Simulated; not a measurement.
# Mo3As: from a guess to a relaxed structure, part 2 of 4

Aim: relax a trial structure of Mo3As and see where it ends.

DFT PBE, scalar-relativistic, plane waves, PAW. Earlier steps stand in the parts before.

## (3) A loose first relaxation

File input.yaml:

```yaml
crystal:
  lattice:
    - [5.87012068, 0.0, 0.0]
    - [-2.93506034, 5.08367363, 0.0]
    - [0.0, 0.0, 4.67777176]
  atoms:
    - { symbol: Mo, position: [0.32515001, 0.16257501, 0.75] }
    - { symbol: Mo, position: [0.83742499, 0.16257501, 0.75] }
    - { symbol: Mo, position: [0.83742499, 0.67484999, 0.75] }
    - { symbol: Mo, position: [0.67484999, 0.83742499, 0.25] }
    - { symbol: Mo, position: [0.16257501, 0.83742499, 0.25] }
    - { symbol: Mo, position: [0.16257501, 0.32515001, 0.25] }
    - { symbol: As, position: [0.66666667, 0.33333333, 0.25] }
    - { symbol: As, position: [0.33333333, 0.66666667, 0.75] }
basis:
  ecutwfc: 420
kpoints:
  mp_grid: { grid: [3, 3, 4] }
hamiltonian:
  xc: pbe
scf:
  occupations: { method: gaussian, width: 0.1 }
  lower_state_search: "off"
output:
  forces: true
  stress: true
  eigenvalues: true
relax:
  adjacent_minimum: "off"
  f_tol: 0.04
  max_steps: 70
  cell: { stress_tol: 0.4 }
```

Started as:

```
> dft run input.yaml --threads 1 --pin off --max-ram 2560MiB --backend cpu --events-out ev --progress --plain --runs-dir out
```

Log:

```text
Warning: RAYON_NUM_THREADS=1 ignored (pool sized by the plan → 1); use --threads N
Engine: dft, aarch64-unknown-linux-gnu
Pseudopotentials: kind: paw
Pseudopotential: Mo, paw, valence charge 14, recommended cutoff 420 eV (normal), Mo.paw
Pseudopotential: As, paw, valence charge 15, recommended cutoff 420 eV (normal), As.paw
Functional definition: PBE
  parameter kappa = 0.804
  parameter beta = 0.06672455060314922
  exchange = pbe_x(kappa = kappa, mu = beta*pi^2/3)
  correlation = pbe_c(beta = beta)
Crystal: 8 atoms, lattice volume = 139.593 Å³
Basis set: ecut = 420 eV, 2739 PW (Γ), exchange–correlation on 80×80×64 points (8 copies of the dense FFT grid, shifted against one another)
Bands: 69, of which v1, the nominal top of the filled ones, is band 57 counted from 1 (56 counted from 0)
Symmetry: 24 space group operations
Space group: P63/mmc (ITA 194), of the structure as read, at distance tolerance 5.2e-5 Å
k-points: 9 of 36
Non-local potential: Mo, projectors of the file, l = 0: 3, l = 1: 2, l = 2: 2, l = 3: 1
Non-local potential: As, projectors of the file, l = 0: 2, l = 1: 2, l = 2: 3, l = 3: 1
PAW form: soft (Blöchl's): semilocal exchange-correlation on the pseudo side does not see the compensation charge
PAW one-centre angular grid: Mo, 590 points (default); XC on 64 Gauss nodes
PAW one-centre angular grid: As, 590 points (default); XC on 64 Gauss nodes
Initial density: superposition of atomic densities (neutral atoms: chi_scale 0, normalization atom), corrected by the library's trained network
Initial wavefunctions: pseudopotential atomic-orbital guess
Functional: x = pbe(κ = 0.804, μ = 0.2195149727645171), c = pbe(β = 0.06672455060314922)
SCF iter   1: F=—  HF=-39445.968063 eV  |F-HF|=—  |Δ(HF+E_count)|=         —  Δρ=8.16e-3  dr2=6.09e-2  ethr=1.77e-3  ⟨swp⟩=5.1  Hψ=1985  notcnv=0
preconditioner: auto → Kerker (q_TF=auto, 2.638 Å⁻¹)  [metal: Δε(μ)=0.021 eV  Ē_g=4.737 eV  σ=0.100 eV  W_gap=0.12  n_scr=44 (ndim 8)  ℏωp=21.3 eV  f_vac=0.000  D(μ)=8.84/eV (n_scr^D=82)]
SCF iter   2: F=—  HF=-39445.968240 eV  |F-HF|=—  |Δ(HF+E_count)|=   1.77e-4  Δρ=4.68e-3  dr2=2.35e-2  ethr=5.34e-5  ⟨swp⟩=1.9  Hψ=789  notcnv=0
SCF iter   3: F=—  HF=-39445.965980 eV  |F-HF|=—  |Δ(HF+E_count)|=   2.26e-3  Δρ=5.98e-4  dr2=4.94e-4  ethr=2.06e-5  ⟨swp⟩=2.0  Hψ=797  notcnv=0
SCF iter   4: F=—  HF=-39445.965952 eV  |F-HF|=—  |Δ(HF+E_count)|=   2.75e-5  Δρ=1.90e-4  dr2=5.37e-5  ethr=4.33e-7  ⟨swp⟩=2.0  Hψ=1045  notcnv=0
SCF iter   5: F=—  HF=-39445.966003 eV  |F-HF|=—  |Δ(HF+E_count)|=   5.09e-5  Δρ=8.50e-5  dr2=6.42e-6  ethr=4.71e-8  ⟨swp⟩=2.0  Hψ=1040  notcnv=0
SCF iter   6: F=—  HF=-39445.966004 eV  |F-HF|=—  |Δ(HF+E_count)|=   1.30e-6  Δρ=1.70e-5  dr2=2.86e-7  ethr=5.63e-9  ⟨swp⟩=2.0  Hψ=1050  notcnv=0
SCF iter   7: F=-39445.966004 eV  HF=-39445.966004 eV  |F-HF|=7.35e-10  |Δ(HF+E_count)|=   3.84e-9  Δρ=4.67e-6  dr2=2.40e-8  ethr=8.77e-11  ⟨swp⟩=8.2  Hψ=2121  notcnv=0
SCF 1 converged in 7 iterations: F = -39445.966004 eV  dr2 = 2.40e-8
relax step   1: F+E_penalty+E_count = -39445.96600418 eV  Δ(F+E_penalty+E_count) = +0.000e0 eV  max|allowed force component| = 4.758e-1 eV/Å  Δτ_max = 0.0000 Å  P = -19.705 GPa  Ω = 139.593 Å³  (7 SCF iters, dr2 threshold 1.00e-7 eV, accepted)
Crystal: 8 atoms, lattice volume = 121.680 Å³
Basis set: ecut = 420 eV, 2355 PW (Γ), exchange–correlation on 80×80×64 points (8 copies of the dense FFT grid, shifted against one another)
Initial density: handed on by an earlier stage of this run
Initial wavefunctions: those handed on with the density
iter 1 solved again at ethr=1.37e-4 eV; its pass at ethr=3.10e-3 eV (dr2=1.56e-1 eV) is discarded
SCF iter   1: F=—  HF=-39447.040773 eV  |F-HF|=—  |Δ(HF+E_count)|=         —  Δρ=9.23e-3  dr2=1.57e-1  ethr=1.37e-4  ⟨swp⟩=1.0  Hψ=3193  notcnv=0
preconditioner: auto → Kerker (q_TF=auto, 2.699 Å⁻¹)  [metal: Δε(μ)=0.086 eV  Ē_g=5.493 eV  σ=0.100 eV  W_gap=0.43  n_scr=44 (ndim 8)  ℏωp=22.8 eV  f_vac=0.000  D(μ)=5.61/eV (n_scr^D=46)]
SCF iter   2: F=—  HF=-39447.031068 eV  |F-HF|=—  |Δ(HF+E_count)|=   9.70e-3  Δρ=5.71e-3  dr2=6.76e-2  ethr=1.37e-4  ⟨swp⟩=1.2  Hψ=623  notcnv=0
SCF iter   3: F=—  HF=-39447.020327 eV  |F-HF|=—  |Δ(HF+E_count)|=   1.07e-2  Δρ=6.62e-4  dr2=5.30e-4  ethr=5.93e-5  ⟨swp⟩=2.0  Hψ=804  notcnv=0
SCF iter   4: F=—  HF=-39447.020276 eV  |F-HF|=—  |Δ(HF+E_count)|=   5.08e-5  Δρ=1.30e-4  dr2=1.52e-5  ethr=4.65e-7  ⟨swp⟩=2.0  Hψ=856  notcnv=0
SCF iter   5: F=—  HF=-39447.020274 eV  |F-HF|=—  |Δ(HF+E_count)|=   2.29e-6  Δρ=5.18e-5  dr2=4.36e-6  ethr=1.34e-8  ⟨swp⟩=2.0  Hψ=1078  notcnv=0
SCF iter   6: F=-39447.020268 eV  HF=-39447.020268 eV  |F-HF|=6.07e-8  |Δ(HF+E_count)|=   6.13e-6  Δρ=2.36e-5  dr2=5.14e-7  ethr=7.02e-10  ⟨swp⟩=3.6  Hψ=2462  notcnv=0
SCF 2 converged in 6 iterations: F = -39447.020268 eV  dr2 = 5.14e-7
relax step   2: F+E_penalty+E_count = -39447.02026792 eV  Δ(F+E_penalty+E_count) = -1.054e0 eV  max|allowed force component| = 6.591e-1 eV/Å  Δτ_max = 0.0222 Å  P = +5.111 GPa  Ω = 121.680 Å³  energy of the carried Pulay correction = +3.812e-3 eV  (6 SCF iters, dr2 threshold 8.00e-7 eV, accepted)
Crystal: 8 atoms, lattice volume = 123.932 Å³
Basis set: ecut = 420 eV, 2403 PW (Γ), exchange–correlation on 80×80×64 points (8 copies of the dense FFT grid, shifted against one another)
iter 1 solved again at ethr=8.03e-5 eV; its pass at ethr=3.10e-3 eV (dr2=9.16e-2 eV) is discarded
SCF iter   1: F=—  HF=-39447.212741 eV  |F-HF|=—  |Δ(HF+E_count)|=         —  Δρ=6.42e-3  dr2=9.19e-2  ethr=8.03e-5  ⟨swp⟩=1.0  Hψ=3142  notcnv=0
preconditioner: auto → Resta (q_TF=auto, 2.691 Å⁻¹)  ε∞=18.7  [insulator: Δε(μ)=0.124 eV  Ē_g=5.373 eV  σ=0.100 eV  W_gap=0.57  n_scr=44 (ndim 8)  ℏωp=22.6 eV  f_vac=0.000  D(μ)=7.57/eV (n_scr^D=70)  ε∞_Penn≈18.7]
SCF iter   2: F=—  HF=-39447.200496 eV  |F-HF|=—  |Δ(HF+E_count)|=   1.22e-2  Δρ=3.63e-3  dr2=3.10e-2  ethr=8.03e-5  ⟨swp⟩=1.4  Hψ=633  notcnv=0
SCF iter   3: F=—  HF=-39447.194347 eV  |F-HF|=—  |Δ(HF+E_count)|=   6.15e-3  Δρ=3.94e-4  dr2=1.23e-4  ethr=2.72e-5  ⟨swp⟩=2.0  Hψ=805  notcnv=0
SCF iter   4: F=—  HF=-39447.194392 eV  |F-HF|=—  |Δ(HF+E_count)|=   4.50e-5  Δρ=7.71e-5  dr2=7.60e-6  ethr=1.08e-7  ⟨swp⟩=2.0  Hψ=1075  notcnv=0
SCF iter   5: F=—  HF=-39447.194389 eV  |F-HF|=—  |Δ(HF+E_count)|=   2.24e-6  Δρ=2.46e-5  dr2=7.51e-7  ethr=6.67e-9  ⟨swp⟩=2.0  Hψ=1077  notcnv=0
SCF iter   6: F=-39447.194388 eV  HF=-39447.194388 eV  |F-HF|=4.66e-10  |Δ(HF+E_count)|=   1.01e-6  Δρ=1.24e-5  dr2=1.12e-7  ethr=6.59e-10  ⟨swp⟩=5.4  Hψ=2395  notcnv=0
SCF 3 converged in 6 iterations: F = -39447.194388 eV  dr2 = 1.12e-7
relax step   3: F+E_penalty+E_count = -39447.19438836 eV  Δ(F+E_penalty+E_count) = -1.741e-1 eV  max|allowed force component| = 3.272e-1 eV/Å  Δτ_max = 0.0281 Å  P = -0.747 GPa  Ω = 123.932 Å³  energy of the carried Pulay correction = +3.304e-3 eV  (6 SCF iters, dr2 threshold 8.00e-7 eV, accepted)
[... 13 lines left out ...]
relax step   4: F+E_penalty+E_count = -39447.25923096 eV  Δ(F+E_penalty+E_count) = -6.484e-2 eV  max|allowed force component| = 6.116e-1 eV/Å  Δτ_max = 0.0689 Å  P = -1.136 GPa  Ω = 123.602 Å³  energy of the carried Pulay correction = +3.378e-3 eV  (7 SCF iters, dr2 threshold 8.00e-7 eV, accepted)
[... 11 lines left out ...]
relax step   5: F+E_penalty+E_count = -39447.33153392 eV  Δ(F+E_penalty+E_count) = -7.230e-2 eV  max|allowed force component| = 1.215e-3 eV/Å  Δτ_max = 0.0380 Å  P = -1.288 GPa  Ω = 123.584 Å³  energy of the carried Pulay correction = +3.382e-3 eV  (6 SCF iters, dr2 threshold 8.00e-7 eV, accepted)
[... 12 lines left out ...]
relax step   6: F+E_penalty+E_count = -39447.33798438 eV  Δ(F+E_penalty+E_count) = -6.450e-3 eV  max|allowed force component| = 3.012e-2 eV/Å  Δτ_max = 0.0008 Å  P = +0.073 GPa  Ω = 122.881 Å³  energy of the carried Pulay correction = +3.540e-3 eV  (6 SCF iters, dr2 threshold 8.00e-7 eV, accepted)
Initial wavefunctions: pseudopotential atomic-orbital guess (no wavefunctions were taken with the density)
iter 1 solved again at ethr=1.61e-8 eV; its pass at ethr=3.10e-3 eV (dr2=1.83e-5 eV) is discarded
SCF iter   1: F=—  HF=-39447.334477 eV  |F-HF|=—  |Δ(HF+E_count)|=         —  Δρ=2.41e-4  dr2=9.14e-6  ethr=1.61e-8  ⟨swp⟩=3.6  Hψ=3861  notcnv=0
preconditioner: auto → Kerker (q_TF=auto, 2.694 Å⁻¹)  [metal: Δε(μ)=0.098 eV  Ē_g=5.443 eV  σ=0.100 eV  W_gap=0.47  n_scr=46 (ndim 8)  ℏωp=22.7 eV  f_vac=0.000  D(μ)=5.36/eV (n_scr^D=46)]
SCF iter   2: F=—  HF=-39447.334581 eV  |F-HF|=—  |Δ(HF+E_count)|=   1.04e-4  Δρ=1.28e-4  dr2=2.70e-6  ethr=8.02e-9  ⟨swp⟩=2.0  Hψ=711  notcnv=0
SCF iter   3: F=—  HF=-39447.334584 eV  |F-HF|=—  |Δ(HF+E_count)|=   2.48e-6  Δρ=2.62e-5  dr2=1.16e-7  ethr=2.37e-9  ⟨swp⟩=2.0  Hψ=1022  notcnv=0
SCF iter   4: F=—  HF=-39447.334584 eV  |F-HF|=—  |Δ(HF+E_count)|=   9.18e-8  Δρ=4.46e-6  dr2=1.06e-8  ethr=1.02e-10  ⟨swp⟩=2.0  Hψ=1127  notcnv=0
iter 5 did not close the SCF: its close was put off for the readings that it lacked (scf_convergence_deferred on its scf_iter line)
SCF iter   5: F=-39447.334584 eV  HF=-39447.334584 eV  |F-HF|=2.04e-10  |Δ(HF+E_count)|=   1.18e-9  Δρ=7.09e-7  dr2=4.09e-10  ethr=9.30e-12  ⟨swp⟩=2.1  Hψ=1070  notcnv=0
SCF iter   6: F=-39447.334584 eV  HF=-39447.334584 eV  |F-HF|=0.00e0  |Δ(HF+E_count)|=  7.28e-11  Δρ=6.97e-8  dr2=3.72e-12  ethr=1.00e-12  ⟨swp⟩=1.9  Hψ=1749  notcnv=0
SCF 7 converged in 6 iterations: F = -39447.334584 eV  dr2 = 3.72e-12
relax step   7: F+E_penalty+E_count = -39447.33458370 eV  Δ(F+E_penalty+E_count) = +3.401e-3 eV  max|allowed force component| = 3.013e-2 eV/Å  Δτ_max = 0.0000 Å  P = +0.073 GPa  Ω = 122.881 Å³  stress off target by 2.73e-1 GPa  SCF on the basis re-selected at this cell (its energy is not comparable with the rows above)  (6 SCF iters)
basis re-selected at this cell: Δ(F+E_penalty+E_count) = +3.401e-3 eV, ΔP = +0.000 GPa vs the last step (what re-selecting the basis moved, of the pressure what is left beyond the Pulay correction that the steps carried, after the strain that the cell walked since its last selection, with what the two solves' SCF thresholds leave and, on support functions, any second-order correction that the steps lacked; it is no measure of the basis error at this ecutwfc). This SCF's stress stands 2.73e-1 GPa from its target on what of the cell is left free (relax.cell.stress_tol is 4.00e-1 GPa) and its largest allowed force component is 3.01e-2 eV/Å (relax.f_tol is 4.00e-2 eV/Å): within both
SCF converged after 6 iterations
Free energy (F): -39447.334584 eV
Harris-Foulkes:  -39447.334584 eV  (|F-HF|=0.00e0)
Internal energy: -39447.307773 eV  (E = F + TS)
E sigma→0 (E₀):  -39447.321178 eV
Entropy (-TS):   -0.026811 eV (-3.351 meV/atom)
Fermi energy:    20.639482 eV
--- Per-component energies (eV) ---
  E_band       = -572.359181
  E_kinetic    = 2868.231665
  E_local      = -7194.915282  (includes V_loc(G=0)·N_el)
  E_nonlocal   = -473.353406
  E_hartree    = 3088.378455
  E_xc         = -1262.484813
  E_vxc        = -1537.391231  (∫ρ·V_xc dr)
  E_paw        = -22885.963468  (= ΣΔE_a)
  E_vpaw       = -411.688160  (= ΣTr[D̂ρ^β])
  E_aug_tail   = 0.000277  (compensation charges beyond the density's cutoff)
  E_ewald      = -13587.201200
  E_smearing   = -0.026811  (= −TS)
  E_closure    = 0.000000  (closes the sum)
  Σ components = -39447.334584   (vs F -39447.334584, Δ=0.00e0)
--- Forces (eV/Å), atoms counted from 1 ---
  atom   1  Mo     0.02609671     0.01506694    -0.00000000
  atom   2  Mo    -0.02609671     0.01506694    -0.00000000
  atom   3  Mo     0.00000000    -0.03013388     0.00000000
  atom   4  Mo    -0.02609671    -0.01506694     0.00000000
  atom   5  Mo     0.02609671    -0.01506694     0.00000000
  atom   6  Mo     0.00000000     0.03013388    -0.00000000
  atom   7  As     0.00000000     0.00000000     0.00000000
  atom   8  As     0.00000000    -0.00000000    -0.00000000
  max |Σ_I F_I| component: 1.39e-17 eV/Å
--- Stress (GPa, compression-positive) ---
        0.246187      -0.000000       0.000000
        0.000000       0.246187      -0.000000
        0.000000      -0.000000      -0.273415
  P = ⅓ Tr σ = 0.0730 GPa (0.730 kbar)
--- Band table (eV; the first three rows and the last of 9) ---
  k-point 0: bands = ["-40.6370", "-40.4978", "-40.4295", "-40.4295", "-40.3628", "-40.3628", "-16.1207", "-16.1193", "-16.1074", "-16.1074", "-16.1065", "-16.1065", "-16.0847", "-16.0847", "-16.0840", "-16.0840", "-15.4031", "-15.2181", "-15.1154", "-14.9936", "-14.9936", "-14.9188", "-14.9188", "-14.7132", "-14.7132", "-14.4400", "-14.3053", "-14.3053", "-14.2426", "-14.1963", "-14.0682", "-14.0682", "-14.0681", "-14.0681", "7.1540", "8.0972", "14.2701", "15.3377", "15.7614", "15.7614", "15.8640", "15.8640", "15.9817", "16.1322", "16.3865", "16.3865", "17.0103", "17.0103", "17.9661", "18.3357", "18.3357", "18.3670", "19.2450", "19.2450", "19.4859", "20.9879", "20.9879", "21.0684", "21.1227", "21.3759", "21.3759", "21.9795", "21.9795", "22.1076", "22.1076", "22.4132", "22.4132", "23.9898", "24.0528"]
  k-point 1: bands = ["-40.6168", "-40.5184", "-40.4197", "-40.4197", "-40.3726", "-40.3726", "-16.1189", "-16.1182", "-16.1064", "-16.1064", "-16.1050", "-16.1050", "-16.0848", "-16.0848", "-16.0843", "-16.0843", "-15.3916", "-15.2873", "-15.0626", "-15.0626", "-14.9807", "-14.9807", "-14.9507", "-14.5710", "-14.5710", "-14.4050", "-14.3623", "-14.3133", "-14.3133", "-14.2327", "-14.0696", "-14.0696", "-14.0671", "-14.0671", "7.3774", "8.0054", "14.4250", "14.7784", "15.7156", "15.7217", "15.7217", "16.1123", "16.1123", "16.6261", "16.6261", "16.6505", "16.7017", "16.7017", "17.5254", "18.1769", "18.1769", "19.0633", "19.0633", "19.6315", "19.9673", "20.1225", "21.0443", "21.0497", "21.0497", "21.0957", "21.0957", "21.7635", "21.7635", "22.0490", "22.0490", "22.0958", "23.0564", "23.0866", "23.0866"]
  k-point 2: bands = ["-40.5678", "-40.5678", "-40.3962", "-40.3962", "-40.3962", "-40.3962", "-16.1169", "-16.1169", "-16.1044", "-16.1044", "-16.1044", "-16.1044", "-16.0848", "-16.0848", "-16.0848", "-16.0848", "-15.3529", "-15.3529", "-15.0704", "-15.0704", "-15.0704", "-15.0704", "-14.6496", "-14.6496", "-14.3902", "-14.3902", "-14.3902", "-14.3902", "-14.3195", "-14.3195", "-14.0700", "-14.0700", "-14.0700", "-14.0700", "7.7671", "7.7671", "14.2447", "14.2447", "15.8661", "15.8661", "15.8661", "15.8661", "17.0393", "17.0393", "17.0393", "17.0393", "17.0851", "17.0851", "17.4377", "17.4377", "18.0565", "18.0565", "18.0565", "18.0565", "20.7180", "20.7180", "20.8883", "20.8883", "20.8883", "20.8883", "21.3015", "21.3015", "22.3561", "22.3561", "22.3561", "22.3561", "23.6082", "23.6082", "23.6401"]
  k-point 8: bands = ["-40.4838", "-40.4838", "-40.4815", "-40.4815", "-40.3963", "-40.3963", "-16.1237", "-16.1237", "-16.1059", "-16.1059", "-16.1047", "-16.1047", "-16.0978", "-16.0978", "-16.0957", "-16.0957", "-14.9958", "-14.9958", "-14.9430", "-14.9430", "-14.9240", "-14.9240", "-14.6173", "-14.6173", "-14.5891", "-14.5891", "-14.4359", "-14.4359", "-14.4192", "-14.4192", "-14.2877", "-14.2877", "-14.1966", "-14.1966", "8.3285", "8.3285", "13.8228", "13.8228", "14.6832", "14.6832", "15.6090", "15.6090", "16.7293", "16.7293", "17.6399", "17.6399", "17.7268", "17.7268", "17.8712", "17.8712", "18.7246", "18.7246", "19.3529", "19.3529", "19.9966", "19.9966", "20.0672", "20.0672", "20.9922", "20.9922", "21.7963", "21.7963", "22.0513", "22.0513", "22.1159", "22.1159", "22.3728", "22.3728", "23.5399"]
--- Relaxed structure (6 steps of the walk, 6 accepted, 1 SCFs on fresh bases) ---
  F+E_penalty+E_count = -39447.33458370 eV   max|allowed force component| = 3.013e-2 eV/Å   (the final SCF, on the basis selected at the relaxed cell)
  cell:  # Å, volume = 122.8810 Å³
    - [5.459449353474969, 3.4870078497488094e-33, 8.717519624372022e-34]
    - [-2.7297246767374843, 4.728021830783852, -1.842228661287495e-34]
    - [-8.104602540970415e-34, 2.3156007259915472e-34, 4.760542834214226]
  atoms:
    - { symbol: Mo, position: [0.33256126898554006, 0.16628063449277003, 0.75] }
    - { symbol: Mo, position: [0.8337193655072299, 0.16628063449277003, 0.75] }
    - { symbol: Mo, position: [0.8337193655072299, 0.6674387310144602, 0.75] }
    - { symbol: Mo, position: [0.66743873101446, 0.8337193655072299, 0.25] }
    - { symbol: Mo, position: [0.16628063449277003, 0.8337193655072299, 0.25] }
    - { symbol: Mo, position: [0.16628063449277003, 0.33256126898554006, 0.25] }
    - { symbol: As, position: [0.6666666666666667, 0.33333333333333337, 0.25] }
    - { symbol: As, position: [0.3333333333333333, 0.6666666666666665, 0.75] }
```

It took 43 s on 1 thread of Arm Neoverse V1, shared host; peak memory 0.43 GiB.

The steps of the relaxation:

| step | energy from step 1 (eV/cell) | largest force component (eV/Å) | pressure (GPa) | volume (Å³) |
| --- | --- | --- | --- | --- |
| 1 | 0.0000 | 0.4758 | -19.71 | 139.59 |
| 2 | -1.0543 | 0.6591 | 5.11 | 121.68 |
| 3 | -1.2284 | 0.3272 | -0.75 | 123.93 |
| 4 | -1.2932 | 0.6116 | -1.14 | 123.60 |
| 5 | -1.3655 | 0.0012 | -1.29 | 123.58 |
| 6 | -1.3720 | 0.0301 | 0.07 | 122.88 |
| 7 | -1.3686 | 0.0301 | 0.07 | 122.88 |

Step 1 is the start. Step 7 repeats the geometry before it on a plane-wave basis chosen anew for that cell, so its energy need not be comparable with the rows above.

|  | before | after | change |
| --- | --- | --- | --- |
| a (Å) | 5.870 | 5.459 | -7.0 % |
| b (Å) | 5.870 | 5.459 | -7.0 % |
| c (Å) | 4.678 | 4.761 | +1.8 % |
| volume (Å³/atom) | 17.45 | 15.36 | -12.0 % |
| shortest distance (Å) | 2.863 | 2.723 | -4.9 % |
| space group (0.01 Å) | P6_3/mmc | P6_3/mmc | same |

Forces and stress were held to the start's 24 operations: a distortion of lower symmetry was not tested.

## (4) Coarse relaxation, continued

The end of the coarse run is made exact in the group found at a tolerance of 0.06 Å and reduced to its primitive cell.

File input.yaml:

```yaml
crystal:
  lattice:
    - [5.4594493535, 0.0, 0.0]
    - [-2.7297246767, 4.7280218308, 0.0]
    - [0.0, 0.0, 4.7605428342]
  atoms:
    - { symbol: Mo, position: [0.332561269, 0.1662806345, 0.75] }
    - { symbol: Mo, position: [0.8337193655, 0.1662806345, 0.75] }
    - { symbol: Mo, position: [0.8337193655, 0.667438731, 0.75] }
    - { symbol: Mo, position: [0.667438731, 0.8337193655, 0.25] }
    - { symbol: Mo, position: [0.1662806345, 0.8337193655, 0.25] }
    - { symbol: Mo, position: [0.1662806345, 0.332561269, 0.25] }
    - { symbol: As, position: [0.6666666667, 0.3333333333, 0.25] }
    - { symbol: As, position: [0.3333333333, 0.6666666667, 0.75] }
basis:
  ecutwfc: 420
kpoints:
  mp_grid: { grid: [6, 6, 4] }
hamiltonian:
  xc: pbe
scf:
  occupations: { method: gaussian, width: 0.1 }
  lower_state_search: "off"
output:
  forces: true
  stress: true
  eigenvalues: true
relax:
  adjacent_minimum: "off"
  f_tol: 0.04
  max_steps: 70
  cell: { stress_tol: 0.4 }
```

Started as:

```
> dft run input.yaml --threads 1 --pin off --max-ram 2560MiB --backend cpu --events-out ev --progress --plain --runs-dir out
```

Log, cut to the lines that bear on the results:

```text
[...]
relax step   4: F+E_penalty+E_count = -39447.41540628 eV  Δ(F+E_penalty+E_count) = -3.029e-5 eV  max|allowed force component| = 5.450e-3 eV/Å  Δτ_max = 0.0000 Å  P = +0.004 GPa  Ω = 123.046 Å³  stress off target by 5.18e-2 GPa  SCF on the basis re-selected at this cell (its energy is not [...]
SCF converged after 7 iterations
Free energy (F): -39447.415406 eV
[...]
E sigma→0 (E₀):  -39447.400043 eV
[...]
    - { symbol: Mo, position: [0.8329464934510303, 0.6658929869020602, 0.75] }
    - { symbol: Mo, position: [0.6658929869020603, 0.8329464934510301, 0.25] }
    - { symbol: Mo, position: [0.16705350654896978, 0.8329464934510301, 0.25] }
    - { symbol: Mo, position: [0.16705350654896975, 0.3341070130979395, 0.25] }
    - { symbol: As, position: [0.6666666666666666, 0.3333333333333333, 0.25] }
    - { symbol: As, position: [0.33333333333333326, 0.6666666666666667, 0.75] }
```

It took 46 s on 1 thread of Arm Neoverse V1, shared host; peak memory 0.47 GiB.

(Continued in part 3 of 4.)
